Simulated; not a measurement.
# Bi: further runs on the relaxed cell, part 2 of 2

The task, for Bi: compute bands, density of states and charges and compare with the cell as listed.

DFT PBE+D3(BJ), scalar-relativistic, plane waves, PAW. Earlier steps stand in the parts before.

## 5. The cell as listed, for comparison

The COD entry's cell or inner coordinates are ideal or old and differ from later refinements, so a difference from it is no clean test against experiment.

input.yaml reads:

```yaml
crystal:
  lattice:
    - [2.2675, 1.3091417354, 3.938]
    - [-2.2675, 1.3091417354, 3.938]
    - [0.0, -2.6182834708, 3.938]
  atoms:
    - { symbol: Bi, position: [0.234, 0.234, 0.234] }
    - { symbol: Bi, position: [0.766, 0.766, 0.766] }
basis:
  ecutwfc: 420
kpoints:
  mp_grid: { grid: [12, 12, 12] }
hamiltonian:
  xc: pbe
  dispersion: d3bj
scf:
  occupations: { method: gaussian, width: 0.1 }
output:
  forces: true
  stress: true
  eigenvalues: true
  populations: true
```

Command:

```sh
dft run input.yaml --threads 1 --pin off --max-ram 2560MiB --backend cpu --events-out ev --progress --plain --runs-dir out
```

Output, cut to the lines that bear on the results:

```text
Warning: RAYON_NUM_THREADS=1 ignored (pool sized by the plan → 1); use --threads N
[...]
Pseudopotentials: kind: paw
Pseudopotential: Bi, paw, valence charge 15, recommended cutoff 420 eV (normal), Bi.paw
Functional definition: PBE
[...]
Crystal: 2 atoms, lattice volume = 70.139 Å³
Basis set: ecut = 420 eV, 1369 PW (Γ), exchange–correlation on 64×64×64 points (8 copies of the dense FFT grid, shifted against one another)
Bands: 19, of which v1, the nominal top of the filled ones, is band 15 counted from 1 (14 counted from 0)
Symmetry: 12 space group operations
Space group: R-3m (ITA 166), of the structure as read, at distance tolerance 4.1e-5 Å
k-points: 189 of 1728
[...]
SCF iter   1: F=—  HF=-24793.991164 eV  |F-HF|=—  |Δ(HF+E_count)|=         —  Δρ=1.37e-3  dr2=1.36e-3  ethr=1.77e-3  ⟨swp⟩=6.0  Hψ=17523  notcnv=0
[...]
SCF iter   6: F=-24793.990423 eV  HF=-24793.990423 eV  |F-HF|=3.30e-8  |Δ(HF+E_count)|=   2.23e-7  Δρ=8.26e-6  dr2=8.60e-8  ethr=3.33e-10  ⟨swp⟩=4.2  Hψ=16366  notcnv=0
[...]
SCF converged after 6 iterations
Free energy (F): -24793.990423 eV
[...]
E sigma→0 (E₀):  -24793.989880 eV
Entropy (-TS):   -0.001085 eV (-0.543 meV/atom)
Fermi energy:    9.758336 eV
[...]
--- Forces (eV/Å), atoms counted from 1 ---
  atom   1  Bi     0.00000000    -0.00000000     0.22166093
  atom   2  Bi    -0.00000000     0.00000000    -0.22166093
[...]
--- Stress (GPa, compression-positive) ---
        0.053911       0.000000      -0.000000
        0.000000       0.053911      -0.000000
       -0.000000      -0.000000       0.111581
  P = ⅓ Tr σ = 0.0731 GPa (0.731 kbar)
--- Band table (eV; the first three rows and the last of 189) ---
  k-point 0: bands = ["-13.1715", "-13.1715", "-13.0190", "-13.0190", "-13.0001", "-12.8298", "-12.8195", "-12.8195", "-12.6943", "-12.6943", "-3.3324", "2.3564", "8.2977", "8.5510", "8.5510", "12.2798", "12.7502", "12.7502", "15.4277"]
[...]
--- Löwdin populations: 2 sites ---
  site symbol       q [e]
     0     Bi     14.9704
     1     Bi     14.9704
  spilling = 0.001971 (of n_electrons = 30.000000)
```

It took 8.1 s on 1 thread of Intel Xeon 6975P-C (Granite Rapids), shared host; peak memory 0.51 GiB.

By site:

```tsv
atom	Löwdin electrons
Bi1	14.97
Bi2	14.97
```

## 6. Atoms relaxed in the listed cell

Changes to input.yaml since step 5:

```diff
@@ -21,2 +21,5 @@
   eigenvalues: true
-  populations: true
+relax:
+  adjacent_minimum: "off"
+  f_tol: 0.01
+  max_steps: 40
```

Command:

```sh
dft run input.yaml --threads 1 --pin off --max-ram 2560MiB --backend cpu --events-out ev --progress --plain --runs-dir out
```

Output, cut to the lines that bear on the results:

```text
Warning: output.stress: scf.convergence.dr2_threshold = 1e-7 eV (the SCF's general default) is looser than the 2e-10 eV advised for a printed stress (1e-10 eV for each atom of the cell: 2). What an SCF threshold leaves in a stress goes as its square root, and in the free energy as the [...]
Warning: RAYON_NUM_THREADS=1 ignored (pool sized by the plan → 1); use --threads N
[...]
Pseudopotentials: kind: paw
Pseudopotential: Bi, paw, valence charge 15, recommended cutoff 420 eV (normal), Bi.paw
Functional definition: PBE
[...]
Crystal: 2 atoms, lattice volume = 70.139 Å³
Basis set: ecut = 420 eV, 1369 PW (Γ), exchange–correlation on 64×64×64 points (8 copies of the dense FFT grid, shifted against one another)
Bands: 19, of which v1, the nominal top of the filled ones, is band 15 counted from 1 (14 counted from 0)
Symmetry: 12 space group operations
Space group: R-3m (ITA 166), of the structure as read, at distance tolerance 4.1e-5 Å
k-points: 189 of 1728
[...]
SCF converged after 2 iterations
Free energy (F): -24793.996147 eV
[...]
E sigma→0 (E₀):  -24793.995528 eV
Entropy (-TS):   -0.001239 eV (-0.619 meV/atom)
Fermi energy:    9.759383 eV
[...]
--- Forces (eV/Å), atoms counted from 1 ---
  atom   1  Bi     0.00000000    -0.00000000    -0.00849345
  atom   2  Bi    -0.00000000     0.00000000     0.00849345
[...]
--- Stress (GPa, compression-positive) ---
       -0.401225       0.000000      -0.000000
        0.000000      -0.401225      -0.000000
       -0.000000      -0.000000      -0.614074
  P = ⅓ Tr σ = -0.4722 GPa (-4.722 kbar)
--- Band table (eV; the first three rows and the last of 189) ---
  k-point 0: bands = ["-13.1669", "-13.1669", "-13.0178", "-13.0178", "-13.0076", "-12.8364", "-12.8293", "-12.8293", "-12.7061", "-12.7061", "-3.2963", "2.3177", "8.2210", "8.5829", "8.5829", "12.4484", "12.7626", "12.7626", "15.2691"]
[...]
--- Relaxed structure (4 steps of the walk, 4 accepted, 0 SCFs on fresh bases) ---
  F+E_penalty+E_count = -24793.99614740 eV   max|allowed force component| = 8.493e-3 eV/Å
  atoms:
    - { symbol: Bi, position: [0.23633564084499267, 0.23633564084499267, 0.23633564084499267] }
    - { symbol: Bi, position: [0.7636643591550074, 0.7636643591550074, 0.7636643591550074] }
```

Wall time 24 s (1 thread of Intel Xeon 6975P-C (Granite Rapids), shared host); peak memory 0.55 GiB.

Step by step:

| step | energy from step 1 (eV/cell) | largest force component (eV/Å) |
| --- | --- | --- |
| 1 | 0.0000 | 0.2217 |
| 2 | -0.0047 | 0.0850 |
| 3 | -0.0057 | 0.0085 |
| 4 | -0.0057 | 0.0085 |

Step 1 is the start.

## 7. A further run, with the input changed

input.yaml reads:

```yaml
crystal:
  lattice:
    - [2.2675, 1.3091417354, 3.938]
    - [-2.2675, 1.3091417354, 3.938]
    - [0.0, -2.6182834708, 3.938]
  atoms:
    - { symbol: Bi, position: [0.2363356408, 0.2363356408, 0.2363356408] }
    - { symbol: Bi, position: [0.7636643592, 0.7636643592, 0.7636643592] }
basis:
  ecutwfc: 420
kpoints:
  mp_grid: { grid: [12, 12, 12] }
hamiltonian:
  xc: pbe
  dispersion: d3bj
scf:
  occupations: { method: gaussian, width: 0.1 }
  max_iter: 1
output:
  forces: true
  eigenvalues: true
  stress: true
```

Command:

```sh
dft run input.yaml --threads 1 --pin off --max-ram 2560MiB --backend cpu --events-out ev --progress --plain --runs-dir out
```

Output:

```text
Warning: RAYON_NUM_THREADS=1 ignored (pool sized by the plan → 1); use --threads N
Engine: dft, x86_64-unknown-linux-gnu
Pseudopotentials: kind: paw
Pseudopotential: Bi, paw, valence charge 15, recommended cutoff 420 eV (normal), Bi.paw
Functional definition: PBE
  parameter kappa = 0.804
  parameter beta = 0.06672455060314922
  exchange = pbe_x(kappa = kappa, mu = beta*pi^2/3)
  correlation = pbe_c(beta = beta)
Crystal: 2 atoms, lattice volume = 70.139 Å³
Basis set: ecut = 420 eV, 1369 PW (Γ), exchange–correlation on 64×64×64 points (8 copies of the dense FFT grid, shifted against one another)
Bands: 19, of which v1, the nominal top of the filled ones, is band 15 counted from 1 (14 counted from 0)
Symmetry: 12 space group operations
Space group: R-3m (ITA 166), of the structure as read, at distance tolerance 4.1e-5 Å
k-points: 189 of 1728
Non-local potential: Bi, projectors of the file, l = 0: 2, l = 1: 2, l = 2: 2, l = 3: 2
PAW form: soft (Blöchl's): semilocal exchange-correlation on the pseudo side does not see the compensation charge
PAW one-centre angular grid: Bi, 590 points (default); XC on 64 Gauss nodes
Initial density: superposition of atomic densities (neutral atoms: chi_scale 0, normalization atom), corrected by the library's trained network
Initial wavefunctions: pseudopotential atomic-orbital guess
Functional: x = pbe(κ = 0.804, μ = 0.2195149727645171), c = pbe(β = 0.06672455060314922)
SCF iter   1: F=—  HF=-24793.995952 eV  |F-HF|=—  |Δ(HF+E_count)|=         —  Δρ=1.46e-3  dr2=1.31e-3  ethr=1.77e-3  ⟨swp⟩=4.9  Hψ=40808  notcnv=0
preconditioner: auto → Kerker (q_TF=auto, 2.368 Å⁻¹)  [metal: Δε(μ)=0.100 eV  Ē_g=20.330 eV  σ=0.100 eV  W_gap=0.49  n_scr=14 (ndim 8)  ℏωp=24.3 eV  f_vac=0.003  D(μ)=0.25/eV (n_scr^D=0)]
Error: did not converge after 1 iterations: dr2 = 1.31e-3 (threshold 1.00e-7), under the density mixer `msr1`, which `scf.mixing.algorithm: auto` chose by the deck's other keys (type `scf.mixing.algorithm: msr1` to keep it); raise `scf.max_iter`, which need not help a stalled SCF, or adjust the mixing (`scf.mixing`) or, under a smearing, its width (`scf.occupations.width`, in either direction: another width is another result); this SCF holds its density and magnetisation to the symmetry operations that it keeps, and cannot end on a state that breaks one of them: if the state sought breaks one, re-run with `crystal.symmetry.detect: false`, without `crystal.symmetry.time_reversal: true`, on a non-collinear deck whose state breaks time reversal, with `crystal.symmetry.time_reversal: false` beside it (there exact exchange or a DFT+U term alone can polarise the run; a magnetic state wants starting moments), where the deck allows it (that run may end on another state, and need not converge either); this run sums exchange and correlation on more points than the dense box has (`basis.xc_grid`), where a deck that converges on the dense box may not converge: try another level (where the key is left out runs that use forces, runs that use the stress, dielectric runs by a finite field, finite-displacement phonons, runs of phonons.displacement_patterns under a GGA or a meta-GGA, phonons by method: dfpt, dielectric runs by the response, runs on support functions, runs on PAW files under a meta-GGA or a hybrid on one, runs at kind: all_electron or under a hybrid on a GGA, runs under a text's formulas of a gradient, and runs on PAW files that evaluate rPW86 or Becke's exchange or LYP's correlation can take a finer level, which can go by the root key accuracy; a number is taken as typed), or, where it is served, `1`, the dense box, on which forces and the stress change with where the atoms sit on the grid; a lower level also moves a field's Born charges, by the response (dielectric, § Limitations, in the input reference) or by a finite field; under a meta-GGA, try another mixer (`scf.mixing.algorithm: anderson` or `broyden`); mind that the stability of the state on which such a run converges can go unchecked at the default of `scf.lower_state_search`; see `basis.xc_grid`, Limitations — the other mixer that `auto` picks from is left to try (`scf.mixing.algorithm: broyden`); it can need more iterations, either can converge an SCF that the other leaves open, and the two can end on different states; the input reference at `scf.mixing.algorithm` says more, and from which start to try it
```

Wall time 3.2 s (1 thread of Intel Xeon 6975P-C (Granite Rapids), shared host); peak memory 0.49 GiB.

Residual by cycle in both runs. The quantity is the density residual dr2, in eV.

```tsv
cycle	this run	step 6
1	0.00131	0.00136
2	-	4.3e-4
3	-	3.5e-5
4	-	9.3e-6
5	-	1.3e-6
6	-	8.6e-8
```

## 8. Why it ended so

The SCF did not converge in 1 cycle. The density residual dr2 stood at 0.00131 eV (threshold 1.0e-7). Its numbers are not properties of the system.

The suspect setting: scf.max_iter is 1. The run was allowed too few self-consistency cycles to reach its threshold.

Remedy: delete scf.max_iter (the default then holds).

## 9. Results

The summary covers parts 1 to 2.

| quantity | value |
| --- | --- |
| gap | none (metal) |
| states at the Fermi level | 0.03 per eV per cell |
| Bader charges | Bi +0.00 e |
| listed cell | 3.7 meV/atom above the relaxed cell, 0.1 GPa, gap none (metal) |
| listed cell, atoms relaxed | 0.9 meV/atom above the relaxed cell, -0.5 GPa, gap none (metal) |
| step 3, run with occupations.method fermi_dirac, occupations.width 0.3, n_extra_bands 0 (against step 2) | refused |
| step 7, run with max_iter 1 (against step 6) | not converged, 1 SCF cycle |

What this shows: Bands cross the Fermi level: a metal at this level of theory. Of the projected weight within 0.25 eV of the Fermi level, the largest part is Bi 6p (90 %). Held at the listed cell, the crystal is under -0.5 GPa and lies 0.9 meV/atom higher. These runs have no spin-orbit coupling; with Bi it would split and shift bands.
